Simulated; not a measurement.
# CoMo (P-6m2): notebook

One crystal, CoMo, is run at these levels: PBEsol; tasks: single point.

Program: an electronic-structure code. These are calculated values, not measurements. Logs are shortened: lines on timing, memory, paths and dates and some standing lists are left out, and cuts for length are marked.

### 1 The structure

Symmetry: P-6m2, No. 187, hexagonal system. Conventional cell: a = 2.695 Å, b = 2.695 Å, c = 4.184 Å, α = 90.00°, β = 90.00°, γ = 120.00°. Mo (site symmetry -6m2) is surrounded by 6 Co at 2.61 Å and 6 Mo at 2.69 Å. Around Co (site symmetry -6m2) lie 6 Mo at 2.61 Å and 6 Co at 2.69 Å.

The cell comes from a database or a generator and needn't be the stable form of this composition.

### 2 Single point, PBEsol, collinear spin, program default start

input.yaml

```yaml
crystal:
  lattice:
    - [2.6949279053, 0.0, 0.0]
    - [-1.3474639526, 2.3338760273, 0.0]
    - [0.0, 0.0, 4.183618]
  atoms:
    - { symbol: Mo, position: [0.3333333333, 0.6666666667, 0.0] }
    - { symbol: Co, position: [0.6666666667, 0.3333333333, 0.5] }
hamiltonian:
  xc: pbesol
  pseudopotentials: { kind: paw }
magnetization:
  spin_polarized: true
  initial_magnetization: 0.0
  spin_locking: { lock_magnetization: hard }
kpoints:
  mp_grid: { grid: [9, 9, 6] }
scf:
  occupations: { method: fermi_dirac, width: 0.05 }
  lower_state_search: "off"
output:
  forces: true
  stress: true
  eigenvalues: true
  write_density: true
  write_potential: true
  elf: true
  volumetric_format: npy
```

Potentials or basis: built-in PAW.

Run with:

```
dft run input.yaml --threads 2 --pin off --max-ram 5632MiB --backend cpu --events-out ev --progress --plain --runs-dir out
```

Output:

```text
Warning: output.stress: scf.convergence.dr2_threshold = 1e-7 eV (the SCF's general default) is looser than the 2e-10 eV advised for a printed stress (1e-10 eV for each atom of the cell: 2). What an SCF threshold leaves in a stress goes as its square root, and in the free energy as the threshold itself, and one threshold admits the most on a small cell: of the crystals measured, under no hybrid functional and no lock of the moments, on runs that ended without the residual-converged pass, on stresses that held no estimate of that error, the worst erred by over 100 MPa in a component at 1e-7 eV an atom and by under 5 at 1e-10. Set scf.convergence.dr2_threshold to 2e-10 eV or tighter. The threshold is an SCF's pass mark: one that does not reach it within its budget of iterations ends unconverged, or closes short of it on a stop that the run arms, and scf.convergence.dr2_threshold's page says what that costs each kind of run
Warning: RAYON_NUM_THREADS=2 ignored (pool sized by the plan → 2); use --threads N
Engine: dft, aarch64-unknown-linux-gnu
Pseudopotentials: kind: paw
Pseudopotential: Mo, paw, valence charge 14, recommended cutoff 420 eV (normal), Mo.paw
Pseudopotential: Co, paw, valence charge 17, recommended cutoff 420 eV (normal), Co.paw
Functional definition: PBEsol
  exchange = pbesol_x
  correlation = pbesol_c
Crystal: 2 atoms, lattice volume = 26.313 Å³
Basis set: ecut = 420 eV, 535 PW (Γ), exchange–correlation on 40×40×60 points (8 copies of the dense FFT grid, shifted against one another)
Bands: 20, of which v1, the nominal top of the filled ones, is band 16 counted from 1 (15 counted from 0)
Symmetry: 12 space group operations
Space group: P-6m2 (ITA 187), of the structure as read, at distance tolerance 3.0e-5 Å
k-points: 48 of 486 (time reversal used)
Non-local potential: Mo, projectors of the file, l = 0: 3, l = 1: 2, l = 2: 2, l = 3: 1
Non-local potential: Co, projectors of the file, l = 0: 3, l = 1: 2, l = 2: 3, l = 3: 1
PAW form: soft (Blöchl's): semilocal exchange-correlation on the pseudo side does not see the compensation charge
PAW frozen core: Mo, regenerated for the run's functional, and the local potential with it (the file was generated under x = pbe(κ = 0.804, μ = 0.2195149727645171), c = pbe(β = 0.06672455060314922))
PAW frozen core: Co, regenerated for the run's functional, and the local potential with it (the file was generated under x = pbe(κ = 0.804, μ = 0.2195149727645171), c = pbe(β = 0.06672455060314922))
PAW one-centre angular grid: Mo, 590 points (default); XC on 64 Gauss nodes
PAW one-centre angular grid: Co, 590 points (default); XC on 64 Gauss nodes
Initial density: superposition of atomic densities (chi_scale 0.1, normalization cell, long waves kept (reshape's long-wave potential 0.00 eV rms))
Initial wavefunctions: pseudopotential atomic-orbital guess
Functional: x = pbesol(κ = 0.804, μ = 0.12345679012345678), c = pbesol(β = 0.046)
SCF iter   1: F=—  HF=-9995.735574 eV  |F-HF|=—  |Δ(HF+E_count)|=         —  Δρ=1.99e-1 (↑1.99e-1 ↓1.99e-1)  dr2=5.53e1  dr2_m=0.00e0  M=0.000 μB ∫|m|=0.000 μB  β_m=0.30  ethr=3.10e-3  ⟨swp⟩=4.7  Hψ=3796  notcnv=0
preconditioner: auto → none  [metal: Δε(μ)=0.033 eV  Ē_g=15.129 eV  σ=0.050 eV  W_gap=0.16  n_scr=8 (ndim 8)  ℏωp=33.2 eV  f_vac=0.000  D(μ)=2.65/eV (n_scr^D=34)  sad-step TF]
SCF iter   2: F=—  HF=-9992.191845 eV  |F-HF|=—  |Δ(HF+E_count)|=    3.54e0  Δρ=1.69e-1 (↑1.69e-1 ↓1.69e-1)  dr2=1.67e1  dr2_m=0.00e0  M=0.000 μB ∫|m|=0.000 μB  β_m=0.24  ethr=3.10e-3  ⟨swp⟩=3.0  Hψ=2500  notcnv=0  defer=1
SCF iter   3: F=—  HF=-9990.264742 eV  |F-HF|=—  |Δ(HF+E_count)|=    1.93e0  Δρ=4.94e-2 (↑4.94e-2 ↓4.94e-2)  dr2=1.27e0  dr2_m=0.00e0  M=0.000 μB ∫|m|=0.000 μB  β_m=0.31  ethr=3.10e-3  ⟨swp⟩=2.4  Hψ=2334  notcnv=0
SCF iter   4: F=—  HF=-9990.067525 eV  |F-HF|=—  |Δ(HF+E_count)|=   1.97e-1  Δρ=1.20e-2 (↑1.20e-2 ↓1.20e-2)  dr2=1.20e-1  dr2_m=0.00e0  M=0.000 μB ∫|m|=0.000 μB  β_m=0.56  ethr=3.10e-3  ⟨swp⟩=2.1  Hψ=1697  notcnv=0
SCF iter   5: F=—  HF=-9990.070296 eV  |F-HF|=—  |Δ(HF+E_count)|=   2.77e-3  Δρ=9.28e-3 (↑9.28e-3 ↓9.28e-3)  dr2=5.19e-2  dr2_m=0.00e0  M=0.000 μB ∫|m|=0.000 μB  β_m=0.57  ethr=3.88e-4  ⟨swp⟩=2.0  Hψ=1534  notcnv=0
SCF iter   6: F=—  HF=-9990.063220 eV  |F-HF|=—  |Δ(HF+E_count)|=   7.08e-3  Δρ=2.29e-3 (↑2.29e-3 ↓2.29e-3)  dr2=3.08e-3  dr2_m=0.00e0  M=0.000 μB ∫|m|=0.000 μB  β_m=0.56  ethr=1.67e-4  ⟨swp⟩=2.0  Hψ=1582  notcnv=0
SCF iter   7: F=—  HF=-9990.062973 eV  |F-HF|=—  |Δ(HF+E_count)|=   2.46e-4  Δρ=5.68e-4 (↑5.68e-4 ↓5.68e-4)  dr2=1.72e-4  dr2_m=0.00e0  M=0.000 μB ∫|m|=0.000 μB  β_m=0.52  ethr=9.93e-6  ⟨swp⟩=1.9  Hψ=1293  notcnv=0
SCF iter   8: F=—  HF=-9990.062977 eV  |F-HF|=—  |Δ(HF+E_count)|=   3.89e-6  Δρ=3.29e-4 (↑3.29e-4 ↓3.29e-4)  dr2=1.19e-4  dr2_m=0.00e0  M=0.000 μB ∫|m|=0.000 μB  β_m=0.67  ethr=5.55e-7  ⟨swp⟩=2.1  Hψ=1238  notcnv=0
SCF iter   9: F=—  HF=-9990.062974 eV  |F-HF|=—  |Δ(HF+E_count)|=   3.50e-6  Δρ=2.01e-4 (↑2.01e-4 ↓2.01e-4)  dr2=4.78e-5  dr2_m=0.00e0  M=0.000 μB ∫|m|=0.000 μB  β_m=0.57  ethr=3.84e-7  ⟨swp⟩=1.0  Hψ=960  notcnv=0
SCF iter  10: F=—  HF=-9990.062967 eV  |F-HF|=—  |Δ(HF+E_count)|=   6.67e-6  Δρ=4.94e-5 (↑4.94e-5 ↓4.94e-5)  dr2=2.92e-6  dr2_m=0.00e0  M=0.000 μB ∫|m|=0.000 μB  β_m=0.76  ethr=1.54e-7  ⟨swp⟩=1.0  Hψ=960  notcnv=0
SCF iter  11: F=—  HF=-9990.062967 eV  |F-HF|=—  |Δ(HF+E_count)|=   1.01e-7  Δρ=1.73e-5 (↑1.73e-5 ↓1.73e-5)  dr2=3.61e-7  dr2_m=0.00e0  M=0.000 μB ∫|m|=0.000 μB  β_m=0.62  ethr=9.41e-9  ⟨swp⟩=1.0  Hψ=960  notcnv=0
SCF iter  12: F=-9990.062967 eV  HF=-9990.062967 eV  |F-HF|=1.53e-9  |Δ(HF+E_count)|=   1.35e-8  Δρ=1.24e-6 (↑1.24e-6 ↓1.24e-6)  dr2=1.84e-9  dr2_m=0.00e0  M=0.000 μB ∫|m|=0.000 μB  ethr=3.23e-10  ⟨swp⟩=7.0  Hψ=5049  notcnv=0
SCF 1 converged in 12 iterations: F = -9990.062967 eV  dr2 = 1.84e-9
SCF converged after 12 iterations
Stability checked in part: among states of this total moment the steps that led to this state did not find it unstable. No probe was made; neither looks for a lower state of another moment (fixed_total_moment; see scf.lower_state_search)
Magnetization: 0.0000 μB (15.5000 up, 15.5000 down)
Absolute magnetization: 0.0000 μB (∫|ρ↑−ρ↓|)
Spin contamination: 0.0000 ħ² per cell (⟨S²⟩ above its minimum at these occupations)
Per-site moments (μB) at R_I (Å): [(0.0, 1.0753949918523074), (0.0, 1.0753949918523074)]
Free energy (F): -9990.062967 eV
Harris-Foulkes:  -9990.062967 eV  (|F-HF|=1.53e-9)
Internal energy: -9990.038632 eV  (E = F + TS)
E sigma→0 (E₀):  -9990.050799 eV
Entropy (-TS):   -0.024335 eV (-12.167 meV/atom)
Fermi energy:    19.881745 (↑ 19.881745, ↓ 19.881745) eV
--- Per-component energies (eV) ---
  E_band       = -286.638300
  E_kinetic    = 897.075294
  E_local      = -3828.816404  (includes V_loc(G=0)·N_el)
  E_nonlocal   = 600.105861
  E_hartree    = 1555.293515
  E_xc         = -340.484142
  E_vxc        = -433.433941  (∫ρ·V_xc dr)
  E_paw        = -4626.172473  (= ΣΔE_a)
  E_vpaw       = -632.158432  (= ΣTr[D̂ρ^β])
  E_aug_tail   = 0.000105  (compensation charges beyond the density's cutoff)
  E_ewald      = -4247.438106
  E_core_change = 0.397719  (= ΣΔE_core)
  E_smearing   = -0.024335  (= −TS)
  E_closure    = 0.000000  (closes the sum)
  Σ components = -9990.062967   (vs F -9990.062967, Δ=0.00e0)
--- Forces (eV/Å), atoms counted from 1 ---
  atom   1  Mo    -0.00000000     0.00000000     0.00000000
  atom   2  Co     0.00000000     0.00000000     0.00000000
  max |Σ_I F_I| component: 2.47e-17 eV/Å
--- Stress (GPa, compression-positive) ---
       -8.535285       0.000000       0.000000
        0.000000      -8.535285       0.000000
        0.000000       0.000000      -7.559520
  P = ⅓ Tr σ = -8.2100 GPa (-82.100 kbar)
--- Band table (eV; the first three rows and the last of 96) ---
  k-point 0 ↑: bands = ["-74.6607", "-40.9432", "-38.2061", "-37.9590", "-37.9590", "-15.0933", "-14.1877", "-14.1877", "12.0481", "15.0058", "18.4386", "18.4386", "18.6105", "18.8979", "18.8979", "19.3450", "19.3450", "21.2121", "22.7068", "22.7068"]
  k-point 1 ↑: bands = ["-74.6607", "-40.9456", "-38.2027", "-37.9590", "-37.9590", "-15.1014", "-14.1877", "-14.1877", "12.3659", "15.0384", "18.3225", "18.3225", "18.4830", "18.7713", "18.7713", "19.6176", "19.6176", "20.3992", "22.7111", "22.7111"]
  k-point 2 ↑: bands = ["-74.6606", "-40.9502", "-38.1960", "-37.9590", "-37.9590", "-15.1177", "-14.1878", "-14.1878", "13.2357", "14.9678", "18.1951", "18.2213", "18.2213", "18.5176", "18.5176", "18.9489", "20.0611", "20.0611", "22.6881", "22.6881"]
  k-point 47 ↓: bands = ["-74.6464", "-40.6444", "-38.1892", "-38.0358", "-38.0342", "-15.2800", "-15.2743", "-14.8208", "16.1070", "16.5039", "17.1112", "17.3578", "18.0547", "18.4170", "19.5160", "19.6524", "20.4300", "22.4086", "25.2173", "28.3653"]
```

Wall time 2.4 s (2 threads of Arm Neoverse V2, shared host); peak memory 0.32 GiB.

Results:

* Free energy: -9990.0630 eV
* Pressure: -8.2 GPa
* Net moment: 0.00 μB per cell
* Absolute moment: 0.00 μB per cell

Caveat: the total moment is fixed, so each spin has its own Fermi level; the PAW data sets come from PBE, with cores solved anew for the run's functional, which leaves a small shift of forces and pressure; the thresholds are loose for stress.

### 3 Single point, PBEsol, collinear spin, ferromagnetic start

input.yaml

```yaml
crystal:
  lattice:
    - [2.6949279053, 0.0, 0.0]
    - [-1.3474639526, 2.3338760273, 0.0]
    - [0.0, 0.0, 4.183618]
  atoms:
    - { symbol: Mo, position: [0.3333333333, 0.6666666667, 0.0], spin: 0.2666666667 }
    - { symbol: Co, position: [0.6666666667, 0.3333333333, 0.5], spin: 0.5333333333 }
hamiltonian:
  xc: pbesol
  pseudopotentials: { kind: paw }
magnetization:
  spin_polarized: true
  initial_magnetization: 0.8
  spin_locking: { lock_magnetization: hard }
kpoints:
  mp_grid: { grid: [9, 9, 6] }
scf:
  occupations: { method: fermi_dirac, width: 0.05 }
  lower_state_search: "off"
output:
  forces: true
  stress: true
  eigenvalues: true
```

Potentials or basis: built-in PAW.

Run with:

```
dft run input.yaml --threads 2 --pin off --max-ram 5632MiB --backend cpu --events-out ev --progress --plain --runs-dir out
```

Output:

```text
Warning: output.stress: scf.convergence.dr2_threshold = 1e-7 eV (the SCF's general default) is looser than the 2e-10 eV advised for a printed stress (1e-10 eV for each atom of the cell: 2). What an SCF threshold leaves in a stress goes as its square root, and in the free energy as the threshold itself, and one threshold admits the most on a small cell: of the crystals measured, under no hybrid functional and no lock of the moments, on runs that ended without the residual-converged pass, on stresses that held no estimate of that error, the worst erred by over 100 MPa in a component at 1e-7 eV an atom and by under 5 at 1e-10. Set scf.convergence.dr2_threshold to 2e-10 eV or tighter. The threshold is an SCF's pass mark: one that does not reach it within its budget of iterations ends unconverged, or closes short of it on a stop that the run arms, and scf.convergence.dr2_threshold's page says what that costs each kind of run
Warning: RAYON_NUM_THREADS=2 ignored (pool sized by the plan → 2); use --threads N
[... 5 set-up lines as earlier in the session ...]
[... 69 lines left out ...]
       -8.258761       0.000000       0.000000
        0.000000      -8.258761       0.000000
        0.000000       0.000000      -3.852355
  P = ⅓ Tr σ = -6.7900 GPa (-67.900 kbar)
--- Band table (eV; the first three rows and the last of 96) ---
  k-point 0 ↑: bands = ["-75.1334", "-40.9267", "-38.5101", "-38.5021", "-38.5021", "-15.0699", "-14.1767", "-14.1767", "12.0207", "14.9355", "17.9814", "17.9814", "18.3663", "18.5997", "18.5997", "19.3053", "19.3053", "21.2081", "22.6946", "22.6946"]
  k-point 1 ↑: bands = ["-75.1333", "-40.9294", "-38.5065", "-38.5021", "-38.5021", "-15.0781", "-14.1768", "-14.1768", "12.3382", "14.9727", "17.9151", "17.9151", "18.2341", "18.4747", "18.4747", "19.5302", "19.5302", "20.3923", "22.6927", "22.6927"]
  k-point 2 ↑: bands = ["-75.1333", "-40.9347", "-38.5021", "-38.5021", "-38.4991", "-15.0944", "-14.1769", "-14.1769", "13.2067", "14.9176", "17.8476", "17.8476", "17.9253", "18.2383", "18.2383", "18.9464", "19.9255", "19.9255", "22.6624", "22.6624"]
  k-point 47 ↓: bands = ["-74.2159", "-40.5980", "-37.8335", "-37.5853", "-37.5836", "-15.2289", "-15.2229", "-14.7826", "16.2237", "16.5895", "17.3005", "17.5306", "18.3517", "18.4656", "19.8076", "19.8267", "20.7376", "22.5224", "25.3566", "28.4521"]
```

It took 3.3 s on 2 threads of Arm Neoverse V2, shared host; peak memory 0.32 GiB.

What came out:

| Property | Result |
| --- | --- |
| Free energy | -9990.0582 eV |
| Pressure | -6.8 GPa |
| Net moment | 0.80 μB per cell |
| Absolute moment | 0.85 μB per cell |
| Site moments | Mo +0.04; Co +0.77 μB |

Stress tensor (GPa, compression positive):
```
-8.26  0.00  0.00
 0.00 -8.26  0.00
 0.00  0.00 -3.85
```

Caveat: the total moment is fixed, so each spin has its own Fermi level; the PAW data sets come from PBE, with cores solved anew for the run's functional, which leaves a small shift of forces and pressure; the thresholds are loose for stress.

(Continued in part 2 of 3.)
